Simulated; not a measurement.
# GeSb₂Te₄: a line through a two-coordinate scan, part 2 of 2

Aim: follow the energy of GeSb2Te4 (I-4m2, No. 119; 7 atoms in the cell) along one coordinate, shift of Te4 along [0 0 1], with the other held at c/a of the conventional cell at fixed volume = 1.587.

DFT PBE, scalar-relativistic, plane waves, PAW.

## (5) Grid point (0.000 Å, 1.587)

input.yaml

```yaml
crystal:
  lattice:
    - [-3.294751658, 3.294751658, 5.2277824557]
    - [3.294751658, -3.294751658, 5.2277824557]
    - [3.294751658, 3.294751658, -5.2277824557]
  atoms:
    - { symbol: Ge, position: [0.0, 0.0, 0.0] }
    - { symbol: Sb, position: [0.5, 0.5, 0.0] }
    - { symbol: Sb, position: [0.25, 0.75, 0.5] }
    - { symbol: Te, position: [0.5034792452, 0.0034792452, 0.5] }
    - { symbol: Te, position: [0.2461672725, 0.2461672725, 0.0] }
    - { symbol: Te, position: [0.9965207548, 0.4965207548, 0.5] }
    - { symbol: Te, position: [0.7538327275, 0.7538327275, 0.0] }
basis:
  ecutwfc: 420
kpoints:
  mp_grid: { grid: [10, 10, 10] }
hamiltonian:
  xc: pbe
  pseudopotentials: { kind: paw, paw: { folder: soft_1 } }
scf:
  occupations: { method: gaussian, width: 0.15 }
output:
  forces: true
  stress: true
  eigenvalues: true
```

The run is started by

```sh
> dft run input.yaml --threads 4 --pin off --max-ram 8192MiB --backend cpu --events-out ev --progress --plain --runs-dir out
```

What it wrote, cut to the lines that bear on the results:

```text
Warning: RAYON_NUM_THREADS=4 ignored (pool sized by the plan → 4); use --threads N
[...]
Pseudopotentials: kind: paw
Pseudopotential: Ge, paw, valence charge 14, recommended cutoff 420 eV (normal), <dir>
Pseudopotential: Sb, paw, valence charge 15, recommended cutoff 420 eV (normal), <dir>
Pseudopotential: Te, paw, valence charge 16, recommended cutoff 420 eV (normal), <dir>
Functional definition: PBE
[...]
Crystal: 7 atoms, lattice volume = 226.998 Å³
Basis set: ecut = 420 eV, 4473 PW (Γ), exchange–correlation on 96×96×96 points (8 copies of the dense FFT grid, shifted against one another)
Bands: 65, of which v1, the nominal top of the filled ones, is band 54 counted from 1 (53 counted from 0)
Symmetry: 8 space group operations
Space group: I-4m2 (ITA 119), of the structure as read, at distance tolerance 6.1e-5 Å
k-points: 102 of 1000 (time reversal used)
[...]
SCF iter   9: F=-45181.569072 eV  HF=-45181.569072 eV  |F-HF|=7.79e-10  |Δ(HF+E_count)|=   1.15e-7  Δρ=1.92e-6  dr2=1.31e-8  ethr=9.26e-11  ⟨swp⟩=13.5  Hψ=32628  notcnv=0
[...]
SCF converged after 9 iterations
Free energy (F): -45181.569072 eV
[...]
E sigma→0 (E₀):  -45181.531767 eV
Entropy (-TS):   -0.074610 eV (-10.659 meV/atom)
Fermi energy:    8.439195 eV
[...]
--- Forces (eV/Å), atoms counted from 1 ---
  atom   1  Ge    -0.00000000     0.00000000     0.00000000
  atom   2  Sb     0.00000000     0.00000000     0.00000000
  atom   3  Sb    -0.00000000     0.00000000     0.00000000
  atom   4  Te     0.00000000     0.00000000     2.47619135
  atom   5  Te     0.00000000     0.00000000    -0.80476201
  atom   6  Te    -0.00000000     0.00000000    -2.47619135
  atom   7  Te    -0.00000000     0.00000000     0.80476201
[...]
--- Stress (GPa, compression-positive) ---
       -3.671387       0.000000      -0.000000
        0.000000      -3.671387       0.000000
       -0.000000       0.000000      24.187943
  P = ⅓ Tr σ = 5.6151 GPa (56.151 kbar)
--- Band table (eV; the first three rows and the last of 102) ---
[...]
```

It took 63 s on 4 threads of Arm Neoverse N1, shared host; peak memory 1.3 GiB.

On the map this point reads 406 meV/atom.

## (6) Variant: xc_grid 4, chi_scale 0.3, accuracy medium

input.yaml, as its differences from that of step 5:

```diff
@@ -15,2 +15,3 @@
   ecutwfc: 420
+  xc_grid: 4
 kpoints:
@@ -22,5 +23,7 @@
   occupations: { method: gaussian, width: 0.15 }
+  initial_density: { chi_scale: 0.3 }
 output:
   forces: true
+  eigenvalues: true
   stress: true
-  eigenvalues: true
+accuracy: medium
```

The run is started by

```sh
> dft run input.yaml --threads 4 --pin off --max-ram 8192MiB --backend cpu --events-out ev --progress --plain --runs-dir out
```

What it wrote, cut to the lines that bear on the results:

```text
Warning: RAYON_NUM_THREADS=4 ignored (pool sized by the plan → 4); use --threads N
[...]
Pseudopotentials: kind: paw
Pseudopotential: Ge, paw, valence charge 14, recommended cutoff 420 eV (normal), <dir>
Pseudopotential: Sb, paw, valence charge 15, recommended cutoff 420 eV (normal), <dir>
Pseudopotential: Te, paw, valence charge 16, recommended cutoff 420 eV (normal), <dir>
Functional definition: PBE
[...]
Crystal: 7 atoms, lattice volume = 226.998 Å³
Basis set: ecut = 420 eV, 4473 PW (Γ), exchange–correlation on 192×192×192 points (64 copies of the dense FFT grid, shifted against one another)
Bands: 65, of which v1, the nominal top of the filled ones, is band 54 counted from 1 (53 counted from 0)
Symmetry: 8 space group operations
Space group: I-4m2 (ITA 119), of the structure as read, at distance tolerance 6.1e-5 Å
k-points: 102 of 1000 (time reversal used)
[...]
SCF iter   9: F=-45181.569074 eV  HF=-45181.569074 eV  |F-HF|=2.05e-8  |Δ(HF+E_count)|=   8.88e-9  Δρ=3.42e-6  dr2=4.70e-8  ethr=9.26e-11  ⟨swp⟩=12.8  Hψ=35904  notcnv=0
[...]
SCF converged after 9 iterations
Free energy (F): -45181.569074 eV
[...]
E sigma→0 (E₀):  -45181.531769 eV
Entropy (-TS):   -0.074611 eV (-10.659 meV/atom)
Fermi energy:    8.439195 eV
[...]
--- Forces (eV/Å), atoms counted from 1 ---
  atom   1  Ge    -0.00000000     0.00000000     0.00000000
  atom   2  Sb     0.00000000     0.00000000     0.00000000
  atom   3  Sb    -0.00000000    -0.00000000     0.00000000
  atom   4  Te     0.00000000     0.00000000     2.47624196
  atom   5  Te     0.00000000     0.00000000    -0.80476933
  atom   6  Te    -0.00000000     0.00000000    -2.47624196
  atom   7  Te    -0.00000000     0.00000000     0.80476933
[...]
--- Stress (GPa, compression-positive) ---
       -3.671342       0.000000      -0.000000
        0.000000      -3.671342       0.000000
       -0.000000       0.000000      24.188132
  P = ⅓ Tr σ = 5.6151 GPa (56.151 kbar)
--- Band table (eV; the first three rows and the last of 102) ---
[...]
```

Wall time 67 s (4 threads of Arm Neoverse N1, shared host); peak memory 1.5 GiB.

```
    run     ending  energy change  pressure (GPa)  gap (eV)  force (eV/Å)  cycles  time
 step 5  converged              0             5.6      0.00          2.48       9  63 s
variant  converged   0.0 meV/atom             5.6      0.00          2.48       9  67 s
```

Changing the numerical grids, start and accuracy level hardly moves the energy: 0.0 meV/atom.

## (7) Point (0.075 Å, 1.587)

input.yaml, as its differences from that of step 5:

```diff
@@ -9,5 +9,5 @@
     - { symbol: Sb, position: [0.25, 0.75, 0.5] }
-    - { symbol: Te, position: [0.5034792452, 0.0034792452, 0.5] }
+    - { symbol: Te, position: [0.5096609196, 0.0096609196, 0.5] }
     - { symbol: Te, position: [0.2461672725, 0.2461672725, 0.0] }
-    - { symbol: Te, position: [0.9965207548, 0.4965207548, 0.5] }
+    - { symbol: Te, position: [0.9903390804, 0.4903390804, 0.5] }
     - { symbol: Te, position: [0.7538327275, 0.7538327275, 0.0] }
```

The run is started by

```sh
> dft run input.yaml --threads 4 --pin off --max-ram 8192MiB --backend cpu --events-out ev --progress --plain --runs-dir out
```

What it wrote, cut to the lines that bear on the results:

```text
Warning: RAYON_NUM_THREADS=4 ignored (pool sized by the plan → 4); use --threads N
[...]
Pseudopotentials: kind: paw
Pseudopotential: Ge, paw, valence charge 14, recommended cutoff 420 eV (normal), <dir>
Pseudopotential: Sb, paw, valence charge 15, recommended cutoff 420 eV (normal), <dir>
Pseudopotential: Te, paw, valence charge 16, recommended cutoff 420 eV (normal), <dir>
Functional definition: PBE
[...]
Crystal: 7 atoms, lattice volume = 226.998 Å³
Basis set: ecut = 420 eV, 4473 PW (Γ), exchange–correlation on 96×96×96 points (8 copies of the dense FFT grid, shifted against one another)
Bands: 65, of which v1, the nominal top of the filled ones, is band 54 counted from 1 (53 counted from 0)
Symmetry: 8 space group operations
Space group: I-4m2 (ITA 119), of the structure as read, at distance tolerance 6.1e-5 Å
k-points: 102 of 1000 (time reversal used)
[...]
SCF iter   9: F=-45181.847718 eV  HF=-45181.847718 eV  |F-HF|=7.49e-10  |Δ(HF+E_count)|=   1.36e-7  Δρ=1.66e-6  dr2=6.41e-9  ethr=9.26e-11  ⟨swp⟩=13.3  Hψ=32083  notcnv=0
[...]
SCF converged after 9 iterations
Free energy (F): -45181.847718 eV
[...]
E sigma→0 (E₀):  -45181.810829 eV
Entropy (-TS):   -0.073779 eV (-10.540 meV/atom)
Fermi energy:    8.397137 eV
[...]
--- Forces (eV/Å), atoms counted from 1 ---
  atom   1  Ge    -0.00000000     0.00000000     0.00000000
  atom   2  Sb     0.00000000     0.00000000     0.00000000
  atom   3  Sb    -0.00000000     0.00000000     0.00000000
  atom   4  Te     0.00000000     0.00000000     1.84546058
  atom   5  Te     0.00000000     0.00000000    -0.80641803
  atom   6  Te    -0.00000000     0.00000000    -1.84546058
  atom   7  Te    -0.00000000     0.00000000     0.80641803
[...]
--- Stress (GPa, compression-positive) ---
       -3.938343       0.000000      -0.000000
        0.000000      -3.938343       0.000000
       -0.000000       0.000000      22.541377
  P = ⅓ Tr σ = 4.8882 GPa (48.882 kbar)
--- Band table (eV; the first three rows and the last of 102) ---
[...]
```

Wall time 66 s (4 threads of Arm Neoverse N1, shared host); peak memory 1.3 GiB.

On the map this point reads 366 meV/atom.

## (8) Grid point (0.150 Å, 1.587)

input.yaml, as its differences from that of step 7:

```diff
@@ -9,5 +9,5 @@
     - { symbol: Sb, position: [0.25, 0.75, 0.5] }
-    - { symbol: Te, position: [0.5096609196, 0.0096609196, 0.5] }
+    - { symbol: Te, position: [0.5158425941, 0.0158425941, 0.5] }
     - { symbol: Te, position: [0.2461672725, 0.2461672725, 0.0] }
-    - { symbol: Te, position: [0.9903390804, 0.4903390804, 0.5] }
+    - { symbol: Te, position: [0.9841574059, 0.4841574059, 0.5] }
     - { symbol: Te, position: [0.7538327275, 0.7538327275, 0.0] }
```

The run is started by

```sh
> dft run input.yaml --threads 4 --pin off --max-ram 8192MiB --backend cpu --events-out ev --progress --plain --runs-dir out
```

What it wrote, cut to the lines that bear on the results:

```text
Warning: RAYON_NUM_THREADS=4 ignored (pool sized by the plan → 4); use --threads N
[...]
Pseudopotentials: kind: paw
Pseudopotential: Ge, paw, valence charge 14, recommended cutoff 420 eV (normal), <dir>
Pseudopotential: Sb, paw, valence charge 15, recommended cutoff 420 eV (normal), <dir>
Pseudopotential: Te, paw, valence charge 16, recommended cutoff 420 eV (normal), <dir>
Functional definition: PBE
[...]
Crystal: 7 atoms, lattice volume = 226.998 Å³
Basis set: ecut = 420 eV, 4473 PW (Γ), exchange–correlation on 96×96×96 points (8 copies of the dense FFT grid, shifted against one another)
Bands: 65, of which v1, the nominal top of the filled ones, is band 54 counted from 1 (53 counted from 0)
Symmetry: 8 space group operations
Space group: I-4m2 (ITA 119), of the structure as read, at distance tolerance 6.1e-5 Å
k-points: 102 of 1000 (time reversal used)
[...]
SCF iter   9: F=-45182.048505 eV  HF=-45182.048505 eV  |F-HF|=2.84e-10  |Δ(HF+E_count)|=   9.13e-8  Δρ=1.19e-6  dr2=3.51e-9  ethr=9.26e-11  ⟨swp⟩=12.7  Hψ=31588  notcnv=0
[...]
SCF converged after 9 iterations
Free energy (F): -45182.048505 eV
[...]
E sigma→0 (E₀):  -45182.013817 eV
Entropy (-TS):   -0.069377 eV (-9.911 meV/atom)
Fermi energy:    8.367181 eV
[...]
--- Forces (eV/Å), atoms counted from 1 ---
  atom   1  Ge    -0.00000000     0.00000000    -0.00000000
  atom   2  Sb     0.00000000     0.00000000     0.00000000
  atom   3  Sb    -0.00000000     0.00000000     0.00000000
  atom   4  Te     0.00000000     0.00000000     1.26945936
  atom   5  Te     0.00000000     0.00000000    -0.81073059
  atom   6  Te    -0.00000000     0.00000000    -1.26945936
  atom   7  Te    -0.00000000     0.00000000     0.81073059
[...]
--- Stress (GPa, compression-positive) ---
       -4.151721       0.000000      -0.000000
        0.000000      -4.151721       0.000000
       -0.000000       0.000000      21.047735
  P = ⅓ Tr σ = 4.2481 GPa (42.481 kbar)
--- Band table (eV; the first three rows and the last of 102) ---
[...]
```

Run time: 63 s. Hardware: 4 threads of Arm Neoverse N1, shared host; peak memory 1.3 GiB.

On the map this point reads 338 meV/atom.

## (9) Results

What follows sums up all 2 parts.

| shift of Te4 along [0 0 1], its symmetry partners moved as symmetry demands (measured in the relaxed cell) (Å) | step | energy (meV/atom) | slope (meV/atom per Å) | pressure (GPa) | largest force on an atom (eV/Å) |
| --- | --- | --- | --- | --- | --- |
| −0.150 | 3 | 524 | −984 | 7.47 | 4.00 |
| −0.075 | 4 | 458 | −784 | 6.46 | 3.19 |
| 0.000 | 5 | 406 | −610 | 5.62 | 2.48 |
| 0.075 | 7 | 366 | −454 | 4.89 | 1.84 |
| 0.150 | 8 | 338 | −313 | 4.25 | 1.27 |

Energies count from the relaxed crystal. Slopes come from the forces (and the stress, where the cell changes), not from differences of energies.

```
                                                                        run       outcome
step 6, run with xc_grid 4, chi_scale 0.3, accuracy medium (against step 5)  0.0 meV/atom
```

In words: The energy is lowest at the end of the line, 0.150 Å, so the minimum along this coordinate may lie outside the range. The highest point computed, at −0.150 Å, lies 187 meV/atom above the lowest. This is one cut through a surface in two coordinates; the map's lowest point lies off it. Spin-orbit coupling is left out for Sb, Te.
